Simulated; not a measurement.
**C₂H₅BS: one molecule under many settings**

Aim: run C₂H₅BS under a spread of inputs, and see what each costs and gives.

Method: the settings change from run to run; program: unnamed code, Gaussian basis.

### 1 The relaxed structure

The structure was relaxed beforehand with PBE0-D4 in a triple-zeta def2 set.

SMILES `BSC=C`, 9 atoms, charge 0, spin multiplicity 1.

Atoms are counted from 1 here; the program's logs count them from 0.

Bond lengths: B1–S2 1.755 Å, B1–H5 1.193 Å, B1–H6 1.191 Å, S2–C3 1.756 Å, C3–C4 1.325 Å, C3–H7 1.085 Å, C4–H8 1.084 Å, C4–H9 1.083 Å. Angles: S2–B1–H5 120.8°, S2–B1–H6 116.0°, H5–B1–H6 123.3°, B1–S2–C3 104.8°, S2–C3–C4 122.3°, S2–C3–H7 115.3°, C4–C3–H7 122.4°, C3–C4–H8 122.0°, C3–C4–H9 120.5°, H8–C4–H9 117.5°.

### 2 CCSD/cc-pVDZ

This run has 4 DIIS vectors, high accuracy.

in.yaml reads:

```yaml
crystal:
  periodic: [false, false, false]
  atoms:
    - {symbol: B, position_ang: [-0.339413, 2.057655, 0.256846]}
    - {symbol: S, position_ang: [0.044920, 0.540832, 1.052578]}
    - {symbol: C, position_ang: [0.100569, -0.643867, -0.242244]}
    - {symbol: C, position_ang: [0.360663, -1.924410, -0.021064]}
    - {symbol: H, position_ang: [-0.499056, 2.103591, -0.924156]}
    - {symbol: H, position_ang: [-0.426984, 3.010962, 0.965545]}
    - {symbol: H, position_ang: [-0.092633, -0.253567, -1.235854]}
    - {symbol: H, position_ang: [0.552718, -2.308212, 0.974576]}
    - {symbol: H, position_ang: [0.387716, -2.629283, -0.843227]}
basis:
  gaussian: {orbitals: cc-pVDZ}
hamiltonian: {xc: {name: HF}}
correlation: {method: ccsd, diis_vectors: 4}
accuracy: high
```

Started as:

```bash
$ dft run in.yaml --threads 2 --pin off --events-out ev --progress --plain --max-ram 4352MiB
```

Log:

```text
Functional definition: HF
  name "HF"
  cite "Fock, Z. Phys. 61, 126 (1930) doi:10.1007/BF01340294"
  parent pbe
  exchange = exact_x
  correlation = 0
2006 factors; integrals over basis functions are off by at most 3.9e-9 eV
mean field evaluation 1: about -13626.9775 eV, gradient 2.2e1 eV
mean field evaluation 2: about -13627.1123 eV, gradient 2.2e1 eV
mean field evaluation 4: about -13628.9300 eV, gradient 3.1e0 eV
mean field evaluation 8: about -13628.9689 eV, gradient 2.1e-1 eV
mean field evaluation 16: about -13628.5836 eV, gradient 8.5e0 eV
mean field -13628.96928422 eV, -500.8553831479 hartree, gradient 9.3e-8 eV, S^2 0.000000; 0 other end points of the search recorded, 0 dependent functions left out
8 core orbitals not correlated: weight in the atoms' cores, before any rotation towards them, 1.000 or more for the frozen orbitals, at most 0.000 for the correlated occupied ones
reference -13628.96928422 eV, -500.8553831479 hartree; 11, 11 occupied and 66, 66 virtual orbitals, 2006 factors
second order -13.20490767 eV of doubles, -0.00000000 eV of singles
cycle   1  -14.03588692 eV  change   -8.3e-1 eV  update   9.3e-2
cycle   2  -14.48218600 eV  change   -4.5e-1 eV  update   3.0e-2
cycle   3  -14.56741847 eV  change   -8.5e-2 eV  update   1.5e-2
cycle   4  -14.56405247 eV  change    3.4e-3 eV  update   5.2e-3
cycle   5  -14.56356881 eV  change    4.8e-4 eV  update   2.4e-3
cycle   6  -14.56286757 eV  change    7.0e-4 eV  update   8.4e-4
cycle   7  -14.56283810 eV  change    2.9e-5 eV  update   3.9e-4
cycle   8  -14.56304015 eV  change   -2.0e-4 eV  update   1.4e-4
cycle   9  -14.56317055 eV  change   -1.3e-4 eV  update   4.6e-5
cycle  10  -14.56322170 eV  change   -5.1e-5 eV  update   1.8e-5
cycle  11  -14.56323686 eV  change   -1.5e-5 eV  update   6.3e-6
cycle  12  -14.56324565 eV  change   -8.8e-6 eV  update   3.4e-6
cycle  13  -14.56324750 eV  change   -1.9e-6 eV  update   1.1e-6
cycle  14  -14.56324776 eV  change   -2.6e-7 eV  update   4.8e-7
cycle  15  -14.56324779 eV  change   -3.4e-8 eV  update   2.2e-7
cycle  16  -14.56324788 eV  change   -8.7e-8 eV  update   9.3e-8
cycle  17  -14.56324780 eV  change    8.4e-8 eV  update   4.1e-8
cycle  18  -14.56324781 eV  change   -1.5e-8 eV  update   2.8e-8
cycle  19  -14.56324861 eV  change   -8.0e-7 eV  update   2.0e-7
cycle  20  -14.56324867 eV  change   -6.0e-8 eV  update   6.5e-8
cycle  21  -14.56324874 eV  change   -6.6e-8 eV  update   2.4e-8
cycle  22  -14.56324876 eV  change   -1.6e-8 eV  update   8.5e-9
cycle  23  -14.56324876 eV  change   -5.4e-9 eV  update   3.8e-9
cycle  24  -14.56324876 eV  change  -7.1e-10 eV  update   1.1e-9
Total energy: -13643.53253298 eV, -501.3905726685 hartree
```

Run time: 7.5 s. Hardware: 2 threads of AMD EPYC 7B13, shared host; peak memory 0.49 GiB.

T1 0.015.

### 3 CCSDT/6-31G

This run has atoms shaken by 0.15 Å, 2 DIIS vectors.

in.yaml reads:

```yaml
crystal:
  periodic: [false, false, false]
  atoms:
    - {symbol: B, position_ang: [-0.330253, 2.126672, -0.127541]}
    - {symbol: S, position_ang: [0.417137, 0.432702, 1.155633]}
    - {symbol: C, position_ang: [0.218375, -0.666148, -0.039675]}
    - {symbol: C, position_ang: [0.579537, -1.945845, 0.041078]}
    - {symbol: H, position_ang: [-0.210336, 2.239207, -0.788738]}
    - {symbol: H, position_ang: [-0.512730, 2.952064, 1.050397]}
    - {symbol: H, position_ang: [-0.131014, -0.532957, -1.174766]}
    - {symbol: H, position_ang: [0.677562, -2.291869, 0.959800]}
    - {symbol: H, position_ang: [0.397450, -2.602139, -1.002912]}
basis:
  gaussian: {orbitals: 6-31G}
hamiltonian: {xc: {name: HF}}
correlation: {method: ccsdt, diis_vectors: 2}
```

Same command.

Log:

```text
Functional definition: HF
  name "HF"
  cite "Fock, Z. Phys. 61, 126 (1930) doi:10.1007/BF01340294"
  parent pbe
  exchange = exact_x
  correlation = 0
1172 factors; integrals over basis functions are off by at most 1.3e-7 eV
mean field evaluation 1: about -13610.5405 eV, gradient 2.4e1 eV
mean field evaluation 2: about -13610.5407 eV, gradient 2.4e1 eV
mean field evaluation 4: about -13612.6883 eV, gradient 2.9e0 eV
mean field evaluation 8: about -13612.7348 eV, gradient 5.2e-4 eV
mean field evaluation 16: about -13612.6909 eV, gradient 2.9e0 eV
mean field -13612.73415960 eV, -500.2587533228 hartree, gradient 2.6e-6 eV, S^2 0.000000; 1 other end points of the search recorded, 0 dependent functions left out; unrestricted orbitals would lower it
mean field evaluation 32: about -13612.6925 eV, gradient 3.0e0 eV
8 core orbitals not correlated: weight in the atoms' cores, before any rotation towards them, 1.000 or more for the frozen orbitals, at most 0.000 for the correlated occupied ones
reference -13612.73415960 eV, -500.2587533228 hartree; 11, 11 occupied and 31, 31 virtual orbitals, 1172 factors
second order -7.92207967 eV of doubles, -0.00000000 eV of singles
cycle   1  -8.57213836 eV  change   -6.5e-1 eV  update   1.2e-1
cycle   2  -9.12038711 eV  change   -5.5e-1 eV  update   6.1e-2
cycle   3  -9.49199575 eV  change   -3.7e-1 eV  update   4.3e-2
cycle   4  -9.47404964 eV  change    1.8e-2 eV  update   1.8e-2
cycle   5  -9.53254514 eV  change   -5.8e-2 eV  update   1.6e-2
cycle   6  -9.53483443 eV  change   -2.3e-3 eV  update   9.1e-3
cycle   7  -9.52472585 eV  change    1.0e-2 eV  update   5.4e-3
cycle   8  -9.52254627 eV  change    2.2e-3 eV  update   4.6e-3
cycle   9  -9.51867858 eV  change    3.9e-3 eV  update   2.0e-3
cycle  10  -9.51758393 eV  change    1.1e-3 eV  update   1.5e-3
cycle  11  -9.51525972 eV  change    2.3e-3 eV  update   1.0e-3
cycle  12  -9.51505665 eV  change    2.0e-4 eV  update   5.8e-4
cycle  13  -9.51441515 eV  change    6.4e-4 eV  update   4.0e-4
cycle  14  -9.51436279 eV  change    5.2e-5 eV  update   2.2e-4
cycle  15  -9.51418275 eV  change    1.8e-4 eV  update   1.7e-4
cycle  16  -9.51402234 eV  change    1.6e-4 eV  update   1.0e-4
cycle  17  -9.51401211 eV  change    1.0e-5 eV  update   7.5e-5
cycle  18  -9.51394805 eV  change    6.4e-5 eV  update   5.4e-5
cycle  19  -9.51395878 eV  change   -1.1e-5 eV  update   4.0e-5
cycle  20  -9.51395023 eV  change    8.5e-6 eV  update   2.9e-5
cycle  21  -9.51393955 eV  change    1.1e-5 eV  update   2.0e-5
cycle  22  -9.51394550 eV  change   -6.0e-6 eV  update   1.4e-5
cycle  23  -9.51394694 eV  change   -1.4e-6 eV  update   1.1e-5
cycle  24  -9.51394707 eV  change   -1.3e-7 eV  update   9.2e-6
cycle  25  -9.51395331 eV  change   -6.2e-6 eV  update   5.8e-6
cycle  26  -9.51395189 eV  change    1.4e-6 eV  update   4.9e-6
cycle  27  -9.51395572 eV  change   -3.8e-6 eV  update   3.5e-6
cycle  28  -9.51395731 eV  change   -1.6e-6 eV  update   3.1e-6
cycle  29  -9.51395747 eV  change   -1.6e-7 eV  update   2.6e-6
cycle  30  -9.51395918 eV  change   -1.7e-6 eV  update   1.5e-6
cycle  31  -9.51395933 eV  change   -1.5e-7 eV  update   1.4e-6
cycle  32  -9.51395951 eV  change   -1.8e-7 eV  update   1.0e-6
Total energy: -13622.24811911 eV, -500.6083848860 hartree
```

It took 38 s on 2 threads of AMD EPYC 7B13, shared host.

T1 0.027.

### 4 RPBE/def2-SVPD

Options: D3(BJ) with three-body dispersion.

in.yaml reads:

```yaml
crystal:
  periodic: [false, false, false]
  atoms:
    - {symbol: B, position_ang: [-0.339413, 2.057655, 0.256846]}
    - {symbol: S, position_ang: [0.044920, 0.540832, 1.052578]}
    - {symbol: C, position_ang: [0.100569, -0.643867, -0.242244]}
    - {symbol: C, position_ang: [0.360663, -1.924410, -0.021064]}
    - {symbol: H, position_ang: [-0.499056, 2.103591, -0.924156]}
    - {symbol: H, position_ang: [-0.426984, 3.010962, 0.965545]}
    - {symbol: H, position_ang: [-0.092633, -0.253567, -1.235854]}
    - {symbol: H, position_ang: [0.552718, -2.308212, 0.974576]}
    - {symbol: H, position_ang: [0.387716, -2.629283, -0.843227]}
basis:
  gaussian: {orbitals: def2-SVPD}
hamiltonian: {xc: {name: RPBE}, dispersion: d3bjatm}
```

Launched as before.

Log:

```text
Functional definition: RPBE
  name "RPBE"
  cite "Hammer, Hansen & Nørskov, Phys. Rev. B 59, 7413 (1999) doi:10.1103/PhysRevB.59.7413"
  cite "Perdew, Burke & Ernzerhof, Phys. Rev. Lett. 77, 3865 (1996) doi:10.1103/PhysRevLett.77.3865"
  parameter kappa = 0.804
  parameter beta = 0.06672455060314922
  exchange = rpbe_x(kappa = kappa, mu = beta*pi^2/3)
  correlation = pbe_c(beta = beta)
1087 factors; their error is unknown
mean field evaluation 1: about -13653.7866 eV, gradient 5.0e1 eV
mean field evaluation 2: about -13644.3378 eV, gradient 7.5e1 eV
mean field evaluation 4: about -13660.7877 eV, gradient 6.8e0 eV
mean field evaluation 8: about -13660.9467 eV, gradient 5.5e-2 eV
mean field evaluation 16: about -13660.9112 eV, gradient 5.6e-5 eV
mean field -13660.91122216 eV, -502.0292277161 hartree, gradient 5.6e-5 eV, S^2 0.000000; 0 other end points of the search recorded, 0 dependent functions left out
reference -13660.91127058 eV, -502.0292294958 hartree; 19, 19 occupied and 108, 108 virtual orbitals, 1087 factors
Total energy: -13661.96842266 eV, -502.0680791180 hartree
```

Run time: 1.1 s. Hardware: 2 threads of AMD EPYC 7B13, shared host.

### 5 B2GP-PLYP/STO-3G

This run has a point charge of 2.00 e beside it.

in.yaml, as its differences from that of step 4:

```diff
@@ -13,3 +13,3 @@
 basis:
-  gaussian: {orbitals: def2-SVPD}
-hamiltonian: {xc: {name: RPBE}, dispersion: d3bjatm}
+  gaussian: {orbitals: STO-3G, point_charges: [{charge: 2.00, position_ang: [3.532, -0.178, 0.601]}]}
+hamiltonian: {xc: {name: B2GP-PLYP}}
```

Same command.

Log:

```text
Functional definition: B2GP-PLYP
  name "B2GP-PLYP"
  cite "Karton, Tarnopolsky, Lamère, Schatz & Martin, J. Phys. Chem. A 112, 12868 (2008) doi:10.1021/jp801805p"
  cite "Becke, Phys. Rev. A 38, 3098 (1988) doi:10.1103/PhysRevA.38.3098"
  cite "Lee, Yang & Parr, Phys. Rev. B 37, 785 (1988) doi:10.1103/PhysRevB.37.785"
  parameter a = 0.65
  parameter c = 0.36
  exchange = (1 - a)*b88_x + a*exact_x
  correlation = (1 - c)*lyp_c + c*(mp2_os + mp2_ss)
368 factors; integrals over basis functions are off by at most 3.9e-5 eV
mean field evaluation 1: about -13497.8770 eV, gradient 1.4e1 eV
mean field evaluation 2: about -13497.9048 eV, gradient 1.4e1 eV
mean field evaluation 4: about -13498.6637 eV, gradient 2.0e0 eV
mean field evaluation 8: about -13498.6767 eV, gradient 1.7e-2 eV
mean field -13498.67666658 eV, -496.0672177650 hartree, gradient 2.7e-6 eV, S^2 0.000000; 0 other end points of the search recorded, 0 dependent functions left out
8 core orbitals not correlated: weight in the atoms' cores, before any rotation towards them, 1.000 or more for the frozen orbitals, at most 0.000 for the correlated occupied ones
reference -13498.67675315 eV, -496.0672209467 hartree; 11, 11 occupied and 10, 10 virtual orbitals, 368 factors
second order -5.97424647 eV of doubles, -0.00000000 eV of singles
Total energy: -13500.82748188 eV, -496.1462587697 hartree
```

Wall time 0.6 s (2 threads of AMD EPYC 7B13, shared host).

### 6 PBE-QIDH/def2-TZVPD

in.yaml, as its differences from that of step 5:

```diff
@@ -13,3 +13,4 @@
 basis:
-  gaussian: {orbitals: STO-3G, point_charges: [{charge: 2.00, position_ang: [3.532, -0.178, 0.601]}]}
-hamiltonian: {xc: {name: B2GP-PLYP}}
+  gaussian: {orbitals: def2-TZVPD}
+hamiltonian: {xc: {name: PBE-QIDH}}
+output: {forces: true}
```

Same command.

Log:

```text
Functional definition: PBE-QIDH
  name "PBE-QIDH"
  cite "Brémond, Sancho-García, Pérez-Jiménez & Adamo, J. Chem. Phys. 141, 031101 (2014) doi:10.1063/1.4890314"
  cite "Perdew, Burke & Ernzerhof, Phys. Rev. Lett. 77, 3865 (1996) doi:10.1103/PhysRevLett.77.3865"
  parameter a = 3^(-1/3)
  parameter c = 1/3
  exchange = (1 - a)*pbe_x + a*exact_x
  correlation = (1 - c)*pbe_c + c*(mp2_os + mp2_ss)
1356 factors; integrals over basis functions are off by at most 1.1e-3 eV
mean field evaluation 1: about -13649.0796 eV, gradient 3.0e1 eV
mean field evaluation 2: about -13649.1499 eV, gradient 3.0e1 eV
mean field evaluation 4: about -13651.5625 eV, gradient 2.9e0 eV
mean field evaluation 8: about -13651.5939 eV, gradient 1.0e-1 eV
mean field evaluation 16: about -13651.5940 eV, gradient 2.8e-5 eV
mean field -13651.59399249 eV, -501.6868258411 hartree, gradient 6.3e-6 eV, S^2 0.000000; 0 other end points of the search recorded, 0 dependent functions left out
8 core orbitals not correlated: weight in the atoms' cores, before any rotation towards them, 1.000 or more for the frozen orbitals, at most 0.000 for the correlated occupied ones
reference -13651.59400806 eV, -501.6868264136 hartree; 11, 11 occupied and 183, 183 virtual orbitals, 1356 factors
second order -18.31016027 eV of doubles, -0.00000000 eV of singles
the calculation of the forces begins
Total energy: -13657.69739482 eV, -501.9111217398 hartree
Atom 0 at    -0.339413     2.057655     0.256846 Å, force    -0.016081     0.044794    -0.045965 eV/Å
Atom 1 at     0.044920     0.540832     1.052578 Å, force     0.008568    -0.072933    -0.037968 eV/Å
Atom 2 at     0.100569    -0.643867    -0.242244 Å, force    -0.024467     0.087159    -0.067291 eV/Å
Atom 3 at     0.360663    -1.924410    -0.021064 Å, force     0.016152    -0.073679     0.024307 eV/Å
Atom 4 at    -0.499056     2.103591    -0.924156 Å, force     0.015853    -0.010874     0.096917 eV/Å
Atom 5 at    -0.426984     3.010962     0.965545 Å, force     0.008483    -0.083058    -0.059642 eV/Å
Atom 6 at    -0.092633    -0.253567    -1.235854 Å, force     0.025986    -0.068018     0.115001 eV/Å
Atom 7 at     0.552718    -2.308212     0.974576 Å, force    -0.026453     0.068723    -0.118834 eV/Å
Atom 8 at     0.387716    -2.629283    -0.843227 Å, force    -0.008041     0.107886     0.093475 eV/Å
Dipole moment:     0.015837    -0.203672    -0.172438 e Å
```

It took 14 s on 2 threads of AMD EPYC 7B13, shared host; peak memory 0.67 GiB.

Largest force 0.143 eV/Å, dipole 1.28 D.

(Continued in part 2 of 2.)
